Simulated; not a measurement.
# Ir3Se8: a trial structure relaxed

Aim: relax Ir3Se8 from this start, structure listed in a database for this formula (R-3, No. 148), and see where it ends.

Method: DFT PBE, scalar-relativistic, plane waves, PAW.

**1. Starting point**

Symmetry: R-3, No. 148, trigonal system. Conventional cell: a = 8.537 Å, b = 8.537 Å, c = 10.386 Å, α = 90.00°, β = 90.00°, γ = 120.00°. Around Ir (site symmetry -1) lie 6 Se at 2.49 to 2.51 Å. Se (site symmetry 1) is surrounded by 1 Se at 2.45 Å and 2 Ir at 2.49 to 2.51 Å. Around Se (site symmetry 3) lie 3 Ir at 2.50 Å and 1 Se at 2.62 Å.

Structure file:

```cif
data_structure
_symmetry_space_group_name_H-M 'R-3:H'
_symmetry_Int_Tables_number 148
_cell_length_a 8.5373
_cell_length_b 8.5373
_cell_length_c 10.3856
_cell_angle_alpha 90.000
_cell_angle_beta 90.000
_cell_angle_gamma 120.000
_cell_volume 655.55
loop_
_atom_site_label
_atom_site_type_symbol
_atom_site_symmetry_multiplicity
_atom_site_Wyckoff_symbol
_atom_site_fract_x
_atom_site_fract_y
_atom_site_fract_z
_atom_site_occupancy
Ir1 Ir 9 e 0.16667 0.83333 0.33333 1
Se1 Se 18 f 0.92419 0.58029 0.46001 1
Se2 Se 6 c 0.00000 0.00000 0.37385 1
```

**2. A first look at the start**

The input, input.yaml:

```yaml
crystal:
  lattice:
    - [4.2686599608, 2.4645119775, 3.4618818998]
    - [-4.2686599608, 2.4645119775, 3.4618818998]
    - [0.0, -4.9290239549, 3.4618818998]
  atoms:
    - { symbol: Ir, position: [0.5, 0.0, 0.5], spin: 1.0 }
    - { symbol: Ir, position: [0.0, 0.5, 0.5], spin: 1.0 }
    - { symbol: Ir, position: [0.5, 0.5, 0.0], spin: 1.0 }
    - { symbol: Se, position: [0.38419769, 0.11611564, 0.87972052] }
    - { symbol: Se, position: [0.11611564, 0.87972052, 0.38419769] }
    - { symbol: Se, position: [0.87972052, 0.38419769, 0.11611564] }
    - { symbol: Se, position: [0.37385186, 0.37385186, 0.37385186] }
    - { symbol: Se, position: [0.62614814, 0.62614814, 0.62614814] }
    - { symbol: Se, position: [0.12027948, 0.61580231, 0.88388436] }
    - { symbol: Se, position: [0.88388436, 0.12027948, 0.61580231] }
    - { symbol: Se, position: [0.61580231, 0.88388436, 0.12027948] }
basis:
  ecutwfc: 420
kpoints:
  mp_grid: { grid: [3, 3, 3] }
hamiltonian:
  xc: pbe
scf:
  occupations: { method: gaussian, width: 0.1 }
  lower_state_search: "off"
output:
  forces: true
  stress: true
  eigenvalues: true
  populations: true
magnetization:
  spin_polarized: true
```

Run with:

```sh
$ dft run input.yaml --threads 4 --pin off --max-ram 10240MiB --backend cpu --events-out ev --progress --plain --runs-dir out
```

Log:

```text
[... 49 lines left out ...]
SCF 1 converged in 16 iterations: F = -79561.695304 eV  dr2 = 5.14e-10
SCF converged after 16 iterations
Magnetization: 0.0000 μB (89.5000 up, 89.5000 down)
Absolute magnetization: 0.0001 μB (∫|ρ↑−ρ↓|, with the PAW one-centre terms)
Spin contamination: 0.0000 ħ² per cell (⟨S²⟩ above its minimum at these occupations)
Per-site moments (μB) at R_I (Å): [(3.3769713185954006e-6, 1.02803872053292), (3.376971318403079e-6, 1.0280387205329198), (3.3769713186656095e-6, 1.0280387205329198), (1.5072893447238114e-7, 1.01207667891783), (1.5072893427421813e-7, 1.0120766789178302), (1.5072893434813597e-7, 1.0120766789178302), (9.696324047859118e-6, 1.0313243493819089), (9.69632404767742e-6, 1.0313243493819089), (1.5072893447540028e-7, 1.0120766789178302), (1.5072893437507765e-7, 1.0120766789178302), (1.5072893422962647e-7, 1.01207667891783)]
Free energy (F): -79561.695304 eV
Harris-Foulkes:  -79561.695304 eV  (|F-HF|=2.91e-10)
Internal energy: -79561.674216 eV  (E = F + TS)
E sigma→0 (E₀):  -79561.684760 eV
Entropy (-TS):   -0.021088 eV (-1.917 meV/atom)
Fermi energy:    13.603068 eV
--- Per-component energies (eV) ---
  E_band       = -3415.116624
  E_kinetic    = 2818.220434
  E_local      = -22854.994171  (includes V_loc(G=0)·N_el)
  E_nonlocal   = -4534.389026
  E_hartree    = 10901.509253
  E_xc         = -1637.219461
  E_vxc        = -1685.717024  (∫ρ·V_xc dr)
  E_paw        = -42970.214136  (= ΣΔE_a)
  E_vpaw       = 1038.747835  (= ΣTr[D̂ρ^β])
  E_aug_tail   = -0.004441  (compensation charges beyond the density's cutoff)
  E_ewald      = -21284.582666
  E_smearing   = -0.021088  (= −TS)
  E_closure    = 0.000000  (closes the sum)
  Σ components = -79561.695304   (vs F -79561.695304, Δ=0.00e0)
--- Forces (eV/Å), atoms counted from 1 ---
  atom   1  Ir    -0.00000000     0.00000000     0.00000000
  atom   2  Ir     0.00000000     0.00000000     0.00000000
  atom   3  Ir    -0.00000000     0.00000000     0.00000000
  atom   4  Se    -0.21476966     0.00138555    -0.15834240
  atom   5  Se     0.10858475     0.18530321    -0.15834240
  atom   6  Se     0.10618491    -0.18668876    -0.15834240
  atom   7  Se     0.00000000    -0.00000000    -0.01940952
  atom   8  Se     0.00000000     0.00000000     0.01940952
  atom   9  Se    -0.10618491     0.18668876     0.15834240
  atom  10  Se    -0.10858475    -0.18530321     0.15834240
  atom  11  Se     0.21476966    -0.00138555     0.15834240
  max |Σ_I F_I| component: 5.55e-17 eV/Å
--- Stress (GPa, compression-positive) ---
        2.032232       0.000000       0.000000
       -0.000000       2.032232      -0.000000
        0.000000      -0.000000       1.816717
  P = ⅓ Tr σ = 1.9604 GPa (19.604 kbar)
--- Band table (eV; the first three rows and the last of 12) ---
  k-point 0 ↑: bands = ["-79.2001", "-79.2001", "-79.2001", "-36.2298", "-36.2298", "-36.2197", "-36.1650", "-36.1637", "-36.1637", "-36.0134", "-36.0134", "-36.0107", "-35.9048", "-35.8747", "-35.8747", "-35.8712", "-35.8712", "-35.8534", "-35.8390", "-35.8390", "-35.8039", "-35.8039", "-35.4194", "-35.4194", "-35.4190", "-35.3807", "-35.3807", "-35.3803", "-35.3686", "-35.3686", "-35.3685", "-35.3614", "-35.3614", "-35.3609", "-35.3118", "-35.3111", "-35.3111", "-35.2997", "-35.2997", "-35.2995", "-35.2292", "-35.2282", "-35.2282", "-35.2183", "-35.2183", "-35.2180", "-35.2164", "-35.2164", "-35.2162", "-35.2109", "-35.2109", "-35.2105", "-2.9629", "-1.4724", "-1.3954", "-1.3954", "-0.2045", "0.5602", "0.5602", "1.2912", "6.2384", "6.4104", "6.4104", "7.2876", "7.2876", "7.7500", "7.7500", "7.8047", "7.8311", "7.8311", "7.9953", "8.6548", "8.8775", "8.8775", "9.3837", "9.3837", "10.0128", "10.4969", "10.4969", "10.5620", "10.7219", "10.7219", "10.7771", "10.7771", "10.9603", "11.0772", "11.3507", "12.4272", "12.4272", "12.9079", "13.5302", "14.6124", "15.1494", "15.1494", "15.6006", "15.6006", "15.9694", "16.6945", "16.6945", "17.8174", "19.3486", "19.5604", "19.5604", "20.2941", "20.2941", "20.6215", "20.6215", "21.0542", "21.4929", "21.5970"]
  k-point 1 ↑: bands = ["-79.2001", "-79.2001", "-79.2001", "-36.2298", "-36.2279", "-36.2219", "-36.1648", "-36.1640", "-36.1638", "-36.0138", "-36.0134", "-36.0115", "-35.9006", "-35.8773", "-35.8748", "-35.8712", "-35.8689", "-35.8620", "-35.8379", "-35.8270", "-35.8101", "-35.8046", "-35.4193", "-35.4170", "-35.4167", "-35.3827", "-35.3822", "-35.3805", "-35.3686", "-35.3671", "-35.3668", "-35.3633", "-35.3631", "-35.3611", "-35.3125", "-35.3119", "-35.3113", "-35.2996", "-35.2994", "-35.2991", "-35.2286", "-35.2261", "-35.2256", "-35.2208", "-35.2203", "-35.2182", "-35.2170", "-35.2155", "-35.2148", "-35.2117", "-35.2114", "-35.2109", "-2.6474", "-1.8422", "-1.3919", "-1.2671", "-0.2220", "0.4744", "0.6299", "0.9594", "6.1499", "6.4446", "6.6365", "6.8433", "6.9502", "7.5814", "7.6886", "7.7616", "7.9973", "8.2378", "8.4230", "8.7061", "8.8697", "9.1992", "9.2873", "9.5113", "9.8605", "10.0451", "10.4296", "10.6052", "10.7574", "10.8155", "11.0382", "11.2223", "11.3628", "11.6012", "11.6889", "12.3168", "12.5394", "13.6036", "13.6916", "14.3639", "14.6243", "14.9088", "15.1377", "15.4018", "15.6164", "15.8604", "16.4988", "18.1347", "18.5849", "18.7730", "19.0242", "19.9106", "20.1521", "20.3693", "20.6687", "21.4241", "21.5463", "21.7029"]
  k-point 2 ↑: bands = ["-79.2001", "-79.2001", "-79.2001", "-36.2295", "-36.2279", "-36.2225", "-36.1647", "-36.1644", "-36.1635", "-36.0137", "-36.0135", "-36.0121", "-35.8959", "-35.8783", "-35.8761", "-35.8705", "-35.8678", "-35.8653", "-35.8374", "-35.8278", "-35.8098", "-35.8047", "-35.4170", "-35.4167", "-35.4142", "-35.3838", "-35.3827", "-35.3821", "-35.3678", "-35.3673", "-35.3666", "-35.3638", "-35.3631", "-35.3627", "-35.3130", "-35.3125", "-35.3119", "-35.2994", "-35.2991", "-35.2989", "-35.2261", "-35.2257", "-35.2251", "-35.2211", "-35.2205", "-35.2204", "-35.2157", "-35.2154", "-35.2143", "-35.2127", "-35.2120", "-35.2112", "-2.3477", "-1.6725", "-1.6415", "-1.3097", "-0.3193", "0.3724", "0.5049", "0.7902", "6.1795", "6.3469", "6.5542", "6.7691", "7.0881", "7.2338", "7.7933", "7.9951", "8.0743", "8.3693", "8.5766", "8.8481", "8.9752", "9.0403", "9.4864", "9.7448", "10.0351", "10.2070", "10.2730", "10.6158", "10.9308", "10.9703", "11.0225", "11.2317", "11.3321", "11.8533", "11.8624", "12.2017", "12.5585", "13.4241", "13.8217", "14.3437", "14.6796", "14.7352", "14.9110", "15.1496", "15.5382", "15.7701", "16.0006", "17.9458", "18.3835", "18.6693", "19.3648", "19.8106", "19.8549", "20.1299", "20.5906", "21.1981", "21.2008", "21.6904"]
  k-point 5 ↓: bands = ["-79.2001", "-79.2001", "-79.2001", "-36.2295", "-36.2275", "-36.2232", "-36.1651", "-36.1648", "-36.1629", "-36.0138", "-36.0134", "-36.0127", "-35.8897", "-35.8783", "-35.8772", "-35.8731", "-35.8678", "-35.8670", "-35.8373", "-35.8282", "-35.8097", "-35.8047", "-35.4146", "-35.4140", "-35.4139", "-35.3844", "-35.3841", "-35.3836", "-35.3679", "-35.3661", "-35.3660", "-35.3650", "-35.3642", "-35.3632", "-35.3134", "-35.3132", "-35.3124", "-35.2989", "-35.2989", "-35.2987", "-35.2277", "-35.2276", "-35.2251", "-35.2210", "-35.2181", "-35.2174", "-35.2160", "-35.2156", "-35.2142", "-35.2131", "-35.2122", "-35.2119", "-2.0750", "-1.5582", "-1.4865", "-1.4582", "-0.5694", "0.2943", "0.3604", "0.5009", "6.0830", "6.2083", "6.4231", "7.0544", "7.1261", "7.4207", "7.5983", "7.8314", "8.3127", "8.6888", "8.7722", "9.0151", "9.3769", "9.5074", "9.6939", "9.9526", "10.0779", "10.4114", "10.4835", "10.5548", "10.6107", "10.6784", "10.8873", "11.1646", "11.2344", "11.4607", "11.5030", "11.9591", "12.3702", "13.8033", "14.1254", "14.3420", "14.5996", "14.8236", "14.9050", "15.0984", "15.4949", "15.7306", "15.8324", "17.9193", "18.1528", "18.2513", "19.3267", "19.9658", "20.2108", "20.4102", "20.7981", "20.8409", "21.1790", "21.4283"]
--- Löwdin populations: 11 sites ---
  site symbol       q [e]    m [muB]
     0     Ir     16.6262     0.0000
     1     Ir     16.6262     0.0000
     2     Ir     16.6262     0.0000
     3     Se     16.0503     0.0000
     4     Se     16.0503     0.0000
     5     Se     16.0503     0.0000
     6     Se     15.9920     0.0000
     7     Se     15.9920     0.0000
     8     Se     16.0503     0.0000
     9     Se     16.0503     0.0000
    10     Se     16.0503     0.0000
  spilling = 0.004667 (of n_electrons = 179.000000)
```

Run time: 5 s. Hardware: 4 threads of Intel Xeon 6975P-C (Granite Rapids), shared host; peak memory 0.96 GiB.

Per atom:

```csv
atom,Löwdin electrons
Ir1,16.63
Ir2,16.63
Ir3,16.63
Se4,16.05
Se5,16.05
Se6,16.05
Se7,15.99
Se8,15.99
Se9,16.05
Se10,16.05
Se11,16.05
```

The Löwdin counts miss 0.84 of the 179 electrons, which the atomic orbitals do not span, so they are no charges.

The probe gives pressure 2.0 GPa, largest force 0.27 eV/Å, gap on this mesh none (metal). The gap decides the next run's mesh: 6×6×6 points.

(Part 1 of 2 ends here.)
